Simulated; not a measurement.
Geometry optimisation, DFT PBE, scalar-relativistic, plane waves, PAW.

The input (input.yaml):

```yaml
crystal:
  lattice:
    - [-5.238275, -7.440584, 0.0]
    - [5.238275, -7.440584, 0.0]
    - [0.0, 0.0, 8.122863]
  atoms:
    - { symbol: Si, position: [0.2693749, 0.5186273, 0.1056554] }
    - { symbol: Si, position: [0.7279486, 0.4811875, 0.8932027] }
    - { symbol: Si, position: [0.0160406, 0.7711466, 0.8914702] }
    - { symbol: Si, position: [0.9786925, 0.2203554, 0.1062751] }
    - { symbol: Si, position: [0.1272205, 0.3731219, 0.3804363] }
    - { symbol: Si, position: [0.8736323, 0.6241005, 0.6099975] }
    - { symbol: O, position: [0.3671916, 0.3682414, -0.0016952] }
    - { symbol: O, position: [0.8814739, 0.3811747, 0.0028828] }
    - { symbol: O, position: [0.1258668, 0.129557, -0.0016844] }
    - { symbol: O, position: [0.118114, 0.6162106, 0.0004642] }
    - { symbol: O, position: [0.3797981, 0.6263411, 0.1511673] }
    - { symbol: O, position: [0.127839, 0.8838624, 0.8513723] }
    - { symbol: O, position: [0.2152018, 0.4660804, 0.2767473] }
    - { symbol: O, position: [0.7805446, 0.5394743, 0.7273616] }
    - { symbol: O, position: [0.9665783, 0.7138919, 0.7231686] }
    - { symbol: O, position: [0.0416118, 0.2826469, 0.2696291] }
    - { symbol: O, position: [-0.0006994, 0.4984207, 0.498209] }
    - { symbol: O, position: [0.2472838, 0.2526319, 0.5007058] }
    - { symbol: Si, position: [0.7717579, 0.0189617, 0.1041085] }
    - { symbol: Al, position: [0.2281136, 0.9823949, 0.8968889] }
    - { symbol: Si, position: [0.5148583, 0.2717968, 0.8973916] }
    - { symbol: Si, position: [0.6283581, 0.8684251, 0.383462] }
    - { symbol: Si, position: [0.3769068, 0.1273859, 0.6148684] }
    - { symbol: O, position: [0.8631772, 0.8727777, 0.0011031] }
    - { symbol: O, position: [0.3832937, 0.878983, 0.0053303] }
    - { symbol: O, position: [0.6245122, 0.635944, -0.002972] }
    - { symbol: O, position: [0.625795, 0.1115748, 0.0037926] }
    - { symbol: O, position: [0.8770819, 0.1216084, 0.14527] }
    - { symbol: O, position: [0.6316972, 0.3714806, 0.8478411] }
    - { symbol: O, position: [0.7102445, 0.9648398, 0.2738912] }
    - { symbol: O, position: [0.2853389, 0.0404256, 0.7239313] }
    - { symbol: O, position: [0.4643349, 0.2214036, 0.7276616] }
    - { symbol: O, position: [0.5330318, 0.784795, 0.2786155] }
    - { symbol: O, position: [0.5029369, 0.0053846, 0.4948828] }
    - { symbol: O, position: [0.7501457, 0.7542193, 0.4981699] }
total_charge: -1
basis:
  ecutwfc: 420.0
kpoints:
  mp_grid: { grid: [2, 2, 2] }
hamiltonian:
  xc: pbe
  pseudopotentials: { kind: paw, paw: { folder: soft_1 } }
scf:
  occupations: { method: gaussian, width: 0.05 }
  lower_state_search: "off"
relax:
  f_tol: 0.03
  max_steps: 60
  adjacent_minimum: "off"
```

Run as:

```bash
$ dft run input.yaml --threads 4 --pin off --max-ram 10240MiB --backend cpu --events-out ev --progress --plain --runs-dir out
```

Question: Where does it end, and by what steps?

Answer: The run converged. The force dipped under the threshold on the way, but the program's further checks kept it going. Limits of this set-up: coarse k mesh, no spin, though dangling bonds at a vacancy may carry it, a small cell, in which the defect meets its images, charged cell in a uniform background, uncorrected. After 32 steps the energy has fallen by 6.085 eV; O25 moved furthest, 1.29 Å. The start is strongly strained (largest force component 11 eV/Å). Joined: O11–O25 (2.60 → 1.39 Å).

```
step  energy less start (eV)  largest force component (eV/Å)  accepted
   0                  0.0000                          11.264       yes
   2                 -2.8569                           0.569       yes
   4                 -3.5706                           1.954       yes
   6                 -5.0415                           0.806       yes
   8                 -5.6850                           0.635       yes
  10                 -5.9499                           0.529       yes
  12                 -6.0491                           0.263       yes
  14                 -6.0663                           0.049       yes
  16                 -6.0684                           0.026       yes
  18                 -6.0715                           0.044       yes
  20                 -6.0740                           0.035       yes
  22                 -6.0772                           0.041       yes
  24                 -6.0785                           0.025       yes
  26                 -6.0815                           0.031       yes
  28                 -6.0784                           0.098        no
  30                 -6.0847                           0.033       yes
  32                 -6.0852                           0.016       yes
```

```xyz
35
Lattice="-5.2383 -7.4406 0.0000 5.2383 -7.4406 0.0000 0.0000 0.0000 8.1229" Properties=species:S:1:pos:R:3
Si 1.605 -5.876 0.701
Si -1.572 -9.156 7.227
Si 4.220 -5.732 7.173
Si -4.074 -9.045 0.975
Si 1.209 -3.896 3.156
Si -1.367 -11.051 4.855
O 0.306 -5.820 -0.236
O -2.998 -9.541 -0.157
O -0.348 -1.764 0.467
O 2.923 -5.257 -0.019
O 2.119 -7.511 0.996
O 4.037 -7.242 6.666
O 1.266 -5.202 2.134
O -1.691 -9.687 5.671
O -0.912 -12.221 5.877
O 1.373 -2.518 2.319
O 2.487 -4.087 4.134
O -0.175 -3.872 4.011
Si -3.733 -5.914 0.991
Al 3.769 -8.824 7.333
Si -1.231 -5.993 7.353
Si 1.291 -11.081 3.100
Si -1.433 -3.805 5.084
O 0.352 -13.025 -0.098
O 2.024 -8.255 -0.172
O -0.286 -9.753 -0.136
O -2.278 -5.463 0.369
O -3.713 -7.497 1.379
O -1.546 -7.533 7.039
O 1.204 -12.545 2.352
O -1.428 -2.531 6.053
O -1.338 -5.179 5.965
O 1.733 -9.896 2.113
O -2.847 -3.859 4.294
O -0.187 -10.821 3.774
```

Whether the end is a true minimum wasn't checked by a vibrational analysis.

Time of the run: 9.6 min on 4 threads of Arm Neoverse V1, with other jobs on the host, peak memory 2 GiB.
